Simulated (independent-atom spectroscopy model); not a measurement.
# Mn7PbO12: what X-rays and electrons would show

What would one expect for Mn7PbO12? Wanted: its electron mean free paths, its attenuation of X-rays, its X-ray refractive index and its photoelectron survey.

The numbers are computed with independent-atom spectroscopy model (version 2): independent atoms, textbook formulas over atomic cross sections; no chemical shifts or fine structure; level and line energies, yields and scattering factors come from tables.

## Step 1: Composition and density

| Item | Value |
| --- | --- |
| formula | Mn7PbO12 |
| density | 6.002 g/cm³ (from a DFT-relaxed cell) |
| molar mass | 783.75 g/mol |
| atoms per volume | 92.2 per nm³ |

| element | atoms (%) | mass (%) |
| --- | --- | --- |
| Mn | 35.0 | 49.1 |
| Pb | 5.0 | 26.4 |
| O | 60.0 | 24.5 |

## Step 2: Electron mean free paths

Model: electron mean free paths: inelastic by TPP-2M with the stated gap parameter, elastic and transport from Dirac partial-wave cross sections of free atoms, attenuation length as the inelastic path times 1 - 0.738 albedo.

Input values:

```json
{
  "elements": ["Mn", "Pb", "O"],
  "counts": [7, 1, 12],
  "density": 6.002,
  "electron_energy": [200.0, 289.0, 500.0, 700.0, 1200.0, 5000.0, 7490.0, 10000.0],
  "valence_electrons": 125,
  "tpp_gap_parameter": 0.0
}
```

Units: density in g/cm³, electron_energy in eV, tpp_gap_parameter in eV.

Values from the result record (blanks as "-"):

```text
{
  "status": "converged",
  "inelastic [nm]": [0.63911, 0.7815, 1.1105, 1.4068, 2.1013, 6.5943, 9.2436, 11.801],
  "elastic [nm]": [0.37784, 0.46364, 0.64021, 0.78342, 1.0921, 2.8567, 3.8556, 4.7708],
  "transport [nm]": [1.0061, 1.4696, 2.6959, 4.0282, 8.057, 61.644, 115.37, 180.22],
  "albedo": [0.38847, 0.34716, 0.29174, 0.25884, 0.20685, 0.096636, 0.074176, 0.061456],
  "attenuation_length [nm]": [0.45588, 0.58128, 0.8714, 1.1381, 1.7805, 6.124, 8.7376, 11.266],
  "plasmon_energy [eV]": 28.177
}
```

| energy (eV) | inelastic (nm) | elastic (nm) | transport (nm) | 3 × attenuation length (nm) |
| --- | --- | --- | --- | --- |
| 200.0 | 0.639 | 0.378 | 1.01 | 1.37 |
| 289.0 | 0.782 | 0.464 | 1.47 | 1.74 |
| 500.0 | 1.11 | 0.640 | 2.70 | 2.61 |
| 700.0 | 1.41 | 0.783 | 4.03 | 3.41 |
| 1200 | 2.10 | 1.09 | 8.06 | 5.34 |
| 5000 | 6.59 | 2.86 | 61.6 | 18.4 |
| 7490 | 9.24 | 3.86 | 115 | 26.2 |
| 10000 | 11.8 | 4.77 | 180 | 33.8 |

## Step 3: Attenuation of hard X-rays

Model: mass attenuation by the mixture rule over the Elam, Ravel and Sieber tables (photoabsorption, coherent and incoherent scattering); narrow-beam half-value layer.

Input values:

```json
{
  "elements": ["Mn", "Pb", "O"],
  "counts": [7, 1, 12],
  "density": 6.002,
  "photon_energy": [10, 20, 25.2, 28.4, 40, 80, 159.0, 300, 356, 661.7]
}
```

Units: density in g/cm³, photon_energy in keV.

Values from the result record (blanks as "-"):

```text
{
  "status": "converged",
  "mass_attenuation [cm^2/g]": [110.26, 34.099, 18.433, 13.425, 5.4142, 0.94112, 0.57842, 0.18491, 0.14803, 0.083195],
  "half_value_layer [mm]": [0.010474, 0.033868, 0.062651, 0.086026, 0.2133, 1.2271, 1.9966, 6.2456, 7.8014, 13.881],
  "photo_share [%]": [98.182, 97.102, 95.86, 95.025, 91.501, 74.877, 74.69, 43.531, 35.102, 14.219],
  "coherent_share [%]": [1.7406, 2.5691, 3.4934, 4.0648, 6.1314, 11.567, 5.6651, 5.5105, 4.9889, 2.6994],
  "incoherent_share [%]": [0.077568, 0.32927, 0.64664, 0.91037, 2.3673, 13.556, 19.645, 50.958, 59.909, 83.081]
}
```

Linear coefficient and transmission through 1 mm:

| energy (keV) | μ/ρ (cm²/g) | μ (1/cm) | half-value layer (mm) | through 1 mm |
| --- | --- | --- | --- | --- |
| 10.00 | 110 | 662 | 0.0105 | < 1e-13 |
| 20.00 | 34.1 | 205 | 0.0339 | 1.3e-09 |
| 25.20 | 18.4 | 111 | 0.0627 | 1.6e-05 |
| 28.40 | 13.4 | 80.6 | 0.0860 | 3.2e-04 |
| 40.00 | 5.41 | 32.5 | 0.213 | 0.039 |
| 80.00 | 0.941 | 5.65 | 1.23 | 0.57 |
| 159.0 | 0.578 | 3.47 | 2.00 | 0.71 |
| 300.0 | 0.185 | 1.11 | 6.25 | 0.89 |
| 356.0 | 0.148 | 0.888 | 7.80 | 0.91 |
| 661.7 | 0.0832 | 0.499 | 13.9 | 0.95 |

## Step 4: Optical constants in the X-ray range

Model: refractive index n = 1 - delta + i beta from Henke atomic scattering factors, independent atoms (rough under about 100 eV); 1/e length of the intensity, critical angle sqrt(2 delta) where beta is under 0.3 delta.

Input values:

```json
{
  "elements": ["Mn", "Pb", "O"],
  "counts": [7, 1, 12],
  "density": 6.002,
  "photon_energy": [91.84, 183.3, 506.0, 1253.6, 2540.0, 4710.0, 5414.7, 6403.8, 12300.0, 17479.3]
}
```

Units: density in g/cm³, photon_energy in eV.

Values from the result record (blanks as "-"):

```text
{
  "status": "converged",
  "delta": [0.06328, 0.017702, 0.0021866, 0.00065784, 0.00015372, 4.8851e-05, 3.6747e-05, 2.5204e-05, 7.3158e-06, 3.667e-06],
  "beta": [0.032191, 0.0055879, 0.0006299, 0.00018128, 2.3424e-05, 3.9046e-06, 2.3773e-06, 1.3058e-06, 3.0195e-07, 1.5926e-07],
  "attenuation_length [um]": [0.033372, 0.096327, 0.30955, 0.43415, 1.6583, 5.3648, 7.6649, 11.799, 26.566, 35.443],
  "critical_angle [deg]": ["-", "-", 3.789, 2.0782, 1.0046, 0.56633, 0.49119, 0.40679, 0.21916, 0.15517],
  "electron_density [1/A^3]": 1.6279
}
```

The same by photon energy:

| energy (eV) | λ (nm) | δ | β | β/δ | 1/e length (μm) |
| --- | --- | --- | --- | --- | --- |
| 91.840 | 13.50 | 0.0633 | 0.0322 | 0.51 | 0.0334 |
| 183.30 | 6.764 | 0.0177 | 0.00559 | 0.32 | 0.0963 |
| 506.00 | 2.450 | 0.00219 | 6.30e-04 | 0.29 | 0.310 |
| 1253.6 | 0.9890 | 6.58e-04 | 1.81e-04 | 0.28 | 0.434 |
| 2540.0 | 0.4881 | 1.54e-04 | 2.34e-05 | 0.15 | 1.66 |
| 4710.0 | 0.2632 | 4.89e-05 | 3.90e-06 | 0.080 | 5.36 |
| 5414.7 | 0.2290 | 3.67e-05 | 2.38e-06 | 0.065 | 7.66 |
| 6403.8 | 0.1936 | 2.52e-05 | 1.31e-06 | 0.052 | 11.8 |
| 12300 | 0.1008 | 7.32e-06 | 3.02e-07 | 0.041 | 26.6 |
| 17479 | 0.07093 | 3.67e-06 | 1.59e-07 | 0.043 | 35.4 |

## Step 5: Core-level photoelectron peaks

Model: photoelectron survey: area = atoms x Dirac-Hartree-Slater cross section x dipole angular factor (unpolarised) x TPP-2M path with the stated gap; tabulated elemental binding energies, no chemical shifts, flat transmission; full shells over 14 eV, above 150 eV kinetic energy and 1 percent.

Input values:

```json
{
  "elements": ["Mn", "Pb", "O"],
  "counts": [7, 1, 12],
  "density": 6.002,
  "photon_energy": 1486.7,
  "source_analyser_angle": 45,
  "valence_electrons": 125,
  "tpp_gap_parameter": 0.0
}
```

Units: density in g/cm³, photon_energy in eV, source_analyser_angle in degrees, tpp_gap_parameter in eV.

Values from the result record (blanks as "-"):

```text
{
  "status": "converged",
  "peak_element": ["Pb", "Pb", "Mn", "Mn", "Pb", "Pb", "Pb", "Pb", "Pb", "Pb", "Pb", "O", "Mn", "Pb", "Mn", "Pb", "Mn", "Pb"],
  "peak_orbital": ["5d5/2", "5d3/2", "3p", "3s", "5p3/2", "5p1/2", "4f7/2", "4f5/2", "5s", "4d5/2", "4d3/2", "1s", "2p3/2", "4p3/2", "2p1/2", "4p1/2", "2s", "4s"],
  "peak_binding [eV]": [18.1, 20.7, 47.2, 82.3, 83.3, 106.4, 136.9, 141.7, 147.0, 412.2, 434.3, 532.0, 638.7, 643.5, 649.9, 761.9, 769.1, 891.8],
  "peak_area [% of strongest]": [3.9066, 2.7999, 23.668, 10.155, 3.1038, 1.1985, 30.649, 24.026, 1.1579, 26.146, 17.867, 56.256, 100.0, 10.567, 51.387, 3.1381, 39.028, 2.3749]
}
```

With kinetic energies (work function left out):

| peak | binding (eV) | kinetic (eV) | area (%) |
| --- | --- | --- | --- |
| Pb 5d5/2 | 18.1 | 1468.6 | 3.91 |
| Pb 5d3/2 | 20.7 | 1466.0 | 2.80 |
| Mn 3p | 47.2 | 1439.5 | 23.7 |
| Mn 3s | 82.3 | 1404.4 | 10.2 |
| Pb 5p3/2 | 83.3 | 1403.4 | 3.10 |
| Pb 5p1/2 | 106.4 | 1380.3 | 1.20 |
| Pb 4f7/2 | 136.9 | 1349.8 | 30.6 |
| Pb 4f5/2 | 141.7 | 1345.0 | 24.0 |
| Pb 5s | 147.0 | 1339.7 | 1.16 |
| Pb 4d5/2 | 412.2 | 1074.5 | 26.1 |
| Pb 4d3/2 | 434.3 | 1052.4 | 17.9 |
| O 1s | 532.0 | 954.7 | 56.3 |
| Mn 2p3/2 | 638.7 | 848.0 | 100 |
| Pb 4p3/2 | 643.5 | 843.2 | 10.6 |
| Mn 2p1/2 | 649.9 | 836.8 | 51.4 |
| Pb 4p1/2 | 761.9 | 724.8 | 3.14 |
| Mn 2s | 769.1 | 717.6 | 39.0 |
| Pb 4s | 891.8 | 594.9 | 2.37 |

Spectrum (XPS), without widths or background.

```
Pb 5d5/2 18.10      3.91 #
Pb 5d3/2 20.70      2.80 #
   Mn 3p 47.20      23.7 ########
   Mn 3s 82.30      10.2 ###
Pb 5p3/2 83.30      3.10 #
Pb 5p1/2 106.4      1.20 
Pb 4f7/2 136.9      30.6 ##########
Pb 4f5/2 141.7      24.0 ########
   Pb 5s 147.0      1.16 
Pb 4d5/2 412.2      26.1 ########
Pb 4d3/2 434.3      17.9 ######
    O 1s 532.0      56.3 ##################
Mn 2p3/2 638.7       100 ################################
Pb 4p3/2 643.5      10.6 ###
Mn 2p1/2 649.9      51.4 ################
Pb 4p1/2 761.9      3.14 #
   Mn 2s 769.1      39.0 ############
   Pb 4s 891.8      2.37 #
```
(% of the strongest)

## Step 6: Summary of results

| quantity | value |
| --- | --- |
| inelastic path at 1200 eV | 2.10 nm |
| attenuation length there | 1.78 nm |
| free-electron plasmon energy | 28.2 eV |
| half-value layer at 10.00 and 661.7 keV | 0.0105 and 13.9 mm |
| δ, β at 17479 eV | 3.67e-06, 1.59e-07 |
| 1/e length at 17479 eV | 35.4 μm |
| critical angle there | 0.155° |
| strongest photoelectron peak | Mn 2p3/2, 638.7 eV |

Three attenuation lengths at 1200 eV make 5.3 nm, the depth that gives 95 % of the signal at normal exit. Above that the inelastic path grows about as energy to the power 0.81. With the gap parameter at zero the paths are too short if the compound is an insulator. Absorption leads at 159.0 keV and Compton scattering from 300.0 keV on. The 1/e length at 17479 eV is 1100 times that at 91.84 eV. The strongest feature of the survey is Mn 2p3/2 at 638.7 eV. With 35 % of the atoms, Mn carries 55 % of the listed signal. Mn 3s and Pb 5p3/2 lie only 1.0 eV apart and may overlap. The 2s peaks of N, O and F are left out. Bonding is absent from the model, so shifts and fine structure near edges are missing.
